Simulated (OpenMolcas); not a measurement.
# Pa³⁺ among point charges: CASSCF levels and susceptibility, part 2 of 2

Aim: the splitting of the states of Pa³⁺ in the field of 7 point charges, its lowest levels with spin-orbit coupling and its magnetic susceptibility.

OpenMolcas 26.06; ANO-RCC-VDZP, DKH2, active space 2 electrons in 7 orbitals (5f), orbitals: highest spin of each parity. Surroundings: 7 point charges of -1 e arranged as a pentagonal bipyramid (D5h), 2.21 Å from the ion. Earlier steps stand in the parts before.

## Step 5: State interaction with spin-orbit coupling

Contents of a.inp:

```
&RASSI
NrOfJobIphs=2 21 28
1 2 3 4 5 6 7 8 9 10 11 12 13 14 15 16 17 18 19 20 21
1 2 3 4 5 6 7 8 9 10 11 12 13 14 15 16 17 18 19 20 21 22 23 24 25 26 27
28
IphNames
JOB001
JOB002
EJob
SpinOrbit
DIPRint=1.0
SOCoupling=1000.0
Subsets=2
Property=9
'ANGMOM' 1 'ANGMOM' 2 'ANGMOM' 3 'MLTPL  1' 1 'MLTPL  1' 2 'MLTPL  1' 3
'AMFI' 1 'AMFI' 2 'AMFI' 3
SOProperty=3
'ANGMOM' 1 'ANGMOM' 2 'ANGMOM' 3
```

The log of the run:

```text
SPIN-FREE ENERGIES:
  (Shifted by EMIN (a.u.) =     -27181.5397899727)

 SF State       Relative EMIN(au)   Rel lowest level(eV)    D:o, cm**(-1)      L_eff

     1             0.0000000000        0.0000000000              0.0000         4.9
     2             0.0022563310        0.0613978937            495.2074         4.9
     3             0.0022563474        0.0613983393            495.2110         4.9
     4             0.0066541009        0.1810673110           1460.4064         4.9
     5             0.0066541009        0.1810673110           1460.4064         4.9
     6             0.0072109487        0.1962199090           1582.6203         4.9
     7             0.0075233658        0.2047212116           1651.1879         4.6
     8             0.0075233658        0.2047212116           1651.1879         4.6
     9             0.0077480154        0.2108342394           1700.4928         4.9
    10             0.0130403732        0.3548466308           2862.0311         4.9
    11             0.0130403749        0.3548466788           2862.0315         4.9
    12             0.0205232660        0.5584665168           4504.3362         3.0
    22             0.0247638499        0.6738586856           5435.0368         4.0
    13             0.0251445697        0.6842185986           5518.5952         2.9
    14             0.0251445714        0.6842186457           5518.5955         2.9
    23             0.0262466885        0.7142087775           5760.4823         4.0
    24             0.0262466892        0.7142087987           5760.4824         4.0
    25             0.0264496109        0.7197305776           5805.0186         3.9
    26             0.0264496175        0.7197307586           5805.0201         3.9
    15             0.0274805026        0.7477825713           6031.2732         3.4
    16             0.0274805026        0.7477825713           6031.2732         3.4
    27             0.0286158394        0.7786766587           6280.4508         3.9
    28             0.0286158394        0.7786766587           6280.4508         3.9
    17             0.0298942555        0.8134641334           6561.0307         3.0
    18             0.0298942555        0.8134641334           6561.0307         3.0
    29             0.0314331515        0.8553396272           6898.7793         4.0
    30             0.0314331515        0.8553396272           6898.7793         4.0
    31             0.0662211845        1.8019702296          14533.8701         2.4
    32             0.0662211985        1.8019706113          14533.8731         2.4
    33             0.0720631980        1.9609395156          15816.0438         2.5
    34             0.0720631980        1.9609395156          15816.0438         2.5
    35             0.0774976711        2.1088190615          17008.7728         3.7
    36             0.0811382335        2.2078838105          17807.7839         5.9
    37             0.0811382335        2.2078838105          17807.7839         5.9
    38             0.0814203582        2.2155608155          17869.7031         5.8
    39             0.0814203639        2.2155609696          17869.7043         5.8
    40             0.0828454263        2.2543388929          18182.4694         5.8
    41             0.0832728406        2.2659694307          18276.2760         5.7
    42             0.0832728406        2.2659694307          18276.2760         5.7
    43             0.0847675687        2.3066430520          18604.3309         5.8
Eigenvalues of complex Hamiltonian:
   -----------------------------------
  (Shifted by EMIN (a.u.) =     -27181.5397899727)

 SO State       Relative EMIN(au)   Rel lowest level(eV)    D:o, cm**(-1)     J-value

     1            -0.0239346396        0.0000000000              0.0000         3.9
     2            -0.0217741886        0.0587888688            474.1642         3.8
     3            -0.0217741740        0.0587892641            474.1674         3.8
     4            -0.0181532395        0.1573199125           1268.8707         3.4
     5            -0.0181532395        0.1573199122           1268.8707         3.4
     6            -0.0171945892        0.1834061162           1479.2701         1.6
     7            -0.0171945891        0.1834061189           1479.2701         1.6
     8            -0.0135309458        0.2830989330           2283.3469         2.8
     9            -0.0135309457        0.2830989354           2283.3469         2.8
    10            -0.0011448719        0.6201411731           5001.7759         4.9
    11            -0.0009456968        0.6255610031           5045.4898         4.6
    12            -0.0009456826        0.6255613901           5045.4929         4.6
    13            -0.0005740979        0.6356727241           5127.0463         3.9
    14            -0.0005740979        0.6356727242           5127.0463         3.9
    15             0.0044177330        0.7715073618           6222.6265         1.8
    16             0.0048962730        0.7845291008           6327.6539         1.8
    17             0.0050946505        0.7899272261           6371.1927         2.0
    18             0.0053090317        0.7957608359           6418.2440         3.9
    19             0.0053090319        0.7957608405           6418.2440         3.9
    20             0.0068304400        0.8371604640           6752.1545         2.3
    21             0.0068304424        0.8371605303           6752.1550         2.3
    22             0.0069781466        0.8411797665           6784.5724         3.1
    23             0.0069781472        0.8411797823           6784.5725         3.1
    24             0.0098893221        0.9203968887           7423.5015         2.6
    25             0.0098893221        0.9203968871           7423.5015         2.6
    26             0.0169700372        1.1130729618           8977.5389         5.0
    27             0.0171230065        1.1172354680           9011.1118         4.3
    28             0.0171230187        1.1172357989           9011.1144         4.3
    29             0.0171480430        1.1179167461           9016.6066         3.4
    30             0.0171480432        1.1179167500           9016.6067         3.4
    31             0.0181498855        1.1451782680           9236.4856         2.6
    32             0.0181498856        1.1451782719           9236.4857         2.6
    33             0.0187973313        1.1627961661           9378.5836         5.0
    34             0.0194517680        1.1806042953           9522.2158         5.1
    35             0.0194517739        1.1806044563           9522.2171         5.1
    36             0.0195405385        1.1830198641           9541.6987         4.5
    37             0.0195405384        1.1830198630           9541.6987         4.5
    38             0.0208115929        1.2176070157           9820.6629         3.4
    39             0.0208115929        1.2176070157           9820.6629         3.4
    40             0.0216326293        1.2399485564          10000.8596         3.0
    41             0.0238515934        1.3003296455          10487.8659         3.5
Weights of the five most important spin-orbit-free states for each spin-orbit state.

 SO State  Total energy (au)           Spin-free states, spin, and weights
 -------------------------------------------------------------------------------------------------------
    1        -0.023935       1 1.0  0.4520    2 1.0  0.2343    3 1.0  0.2343   22 0.0  0.0779   13 1.0  0.0005
    2        -0.021774       2 1.0  0.4321    1 1.0  0.2223    5 1.0  0.1312    4 1.0  0.1312   25 0.0  0.0762
    3        -0.021774       3 1.0  0.4321    1 1.0  0.2223    4 1.0  0.1312    5 1.0  0.1312   26 0.0  0.0762
    4        -0.018153       5 1.0  0.3366    7 1.0  0.2097    8 1.0  0.2097   27 0.0  0.0803    3 1.0  0.0710
    5        -0.018153       4 1.0  0.3366    8 1.0  0.2097    7 1.0  0.2097   28 0.0  0.0803    3 1.0  0.0710
    6        -0.017195       6 1.0  0.3912    9 1.0  0.3827   11 1.0  0.1036   23 0.0  0.0949    8 1.0  0.0130
    7        -0.017195       6 1.0  0.3912    9 1.0  0.3827   10 1.0  0.1036   24 0.0  0.0949    7 1.0  0.0130
    8        -0.013531       7 1.0  0.2744   10 1.0  0.2596   11 1.0  0.2596   30 0.0  0.0786    4 1.0  0.0466
    9        -0.013531       8 1.0  0.2744   11 1.0  0.2596   10 1.0  0.2596   29 0.0  0.0786    5 1.0  0.0466
   10        -0.001145       2 1.0  0.5000    3 1.0  0.5000   14 1.0  0.0000   13 1.0  0.0000   19 1.0  0.0000
   11        -0.000946       1 1.0  0.4963    5 1.0  0.2184    4 1.0  0.2184   14 1.0  0.0197   12 1.0  0.0147
   12        -0.000946       1 1.0  0.4963    4 1.0  0.2184    5 1.0  0.2184   13 1.0  0.0197   12 1.0  0.0147
```

These steps: 19 s of run time, 1 thread, shared host.

States without spin-orbit coupling:

| state | degeneracy | E (cm-1) | free-ion L (%) |
| --- | --- | --- | --- |
| triplet | 1 | 0 | H (99) |
| triplet | 2 | 495 | H (100) |
| triplet | 2 | 1460 | H (98) |
| triplet | 1 | 1583 | H (100) |
| triplet | 2 | 1651 | H (81) |
| triplet | 1 | 1700 | H (100) |
| triplet | 2 | 2862 | H (100) |
| triplet | 1 | 4504 | F (97) |
| singlet | 1 | 5435 | G (98) |
| triplet | 2 | 5519 | F (100) |
| singlet | 2 | 5760 | G (94) |
| singlet | 2 | 5805 | G (99) |
| triplet | 2 | 6031 | F (81) |
| singlet | 2 | 6280 | G (98) |
| triplet | 2 | 6561 | F (98) |
| singlet | 2 | 6899 | G (96) |
| singlet | 2 | 14534 | D (93) |
| singlet | 2 | 15816 | D (91) |
| singlet | 1 | 17009 | D (66) |
| singlet | 2 | 17808 | I (96) |
| singlet | 2 | 17870 | I (94) |
| singlet | 1 | 18182 | I (100) |
| singlet | 2 | 18276 | I (93) |
| singlet | 1 | 18604 | I (100) |

With spin-orbit coupling:

```csv
E (cm-1),Degeneracy,2S+1,J,abs mJ (%),g
0.0,1,3,3.95,0 (100),
474.2,2,3,3.95,1 (100),0.00 0.00 1.89
1269,2,3,3.84,2 (100),0.00 0.00 3.36
1479,2,3,3.87,4 (100),0.00 0.00 6.21
2283,2,3,3.88,3 (100),0.00 0.00 4.91
5002,1,3,4.94,0 (100),
5045,2,3,4.69,1 (100),0.00 0.00 2.11
5127,2,3,4.29,2 (100),0.00 0.00 3.89
6223,1,3,4.86,5 (100),
6328,1,3,4.86,5 (100),
6371,1,3,2.01,0 (100),
6418,2,3,4.78,3 (100),0.00 0.00 5.91
6752,2,3,2.48,1 (100),0.00 0.00 1.91
6785,2,3,4.82,4 (100),0.00 0.00 8.31
7424,2,3,3.16,2 (100),0.00 0.00 2.84
8978,1,3,5.05,0 (100),
9011,2,3,4.39,1 (100),0.00 0.00 2.26
9017,2,3,4.43,3 (100),0.00 0.00 6.45
9236,2,3,4.47,4 (100),0.00 0.00 8.49
9379,1,3,4.99,0 (100),
9522,2,3,5.14,1 (100),0.00 0.00 2.22
9542,2,3,4.83,2 (100),0.00 0.00 4.44
9821,2,3,3.89,2 (100),0.00 0.00 4.70
10001,1,3,2.97,0 (100),
```

The table of states holds 24 of 30 computed; the rest, higher up, is left out. Principal g values are given for doublets only; a zero marks a field direction without first-order Zeeman splitting.

Powder χT (cm³ K/mol): 0.01 at 2 K, 0.02 at 5 K, 0.04 at 10 K, 0.09 at 20 K, 0.22 at 50 K, 0.45 at 100 K, 0.66 at 150 K, 0.84 at 200 K, 0.98 at 250 K, 1.09 at 300 K.

Stevens parameters of the J = 4 multiplet, 2283 cm⁻¹ wide (cm⁻¹): B20 = 2.828e+01, B40 = -6.149e-01, B60 = -3.616e-03.

## Step 6: Results

The summary covers parts 1 to 2.

| quantity | value |
| --- | --- |
| method | CASSCF |
| spin-free ground state | triplet, 1-fold in its orbital part |
| first state of the same spin within the active space | triplet at 495 cm⁻¹ |
| lowest level | 1-fold |
| next level | 474.2 cm⁻¹ |
| χT at 300 K | 1.09 cm³ K/mol |
| effective moment at 300 K | 2.95 μB |

In words: The spin-free ground state (triplet) comes to 99 % from free-ion H terms and keeps the highest spin of the shell. The singlets rest on orbitals optimised for another spin in at least one step, which raises them against the optimised states. This is an electrostatic model: the charges have no orbitals.

Cost: the OpenMolcas run behind this took 19 s on one thread (processor not recorded).
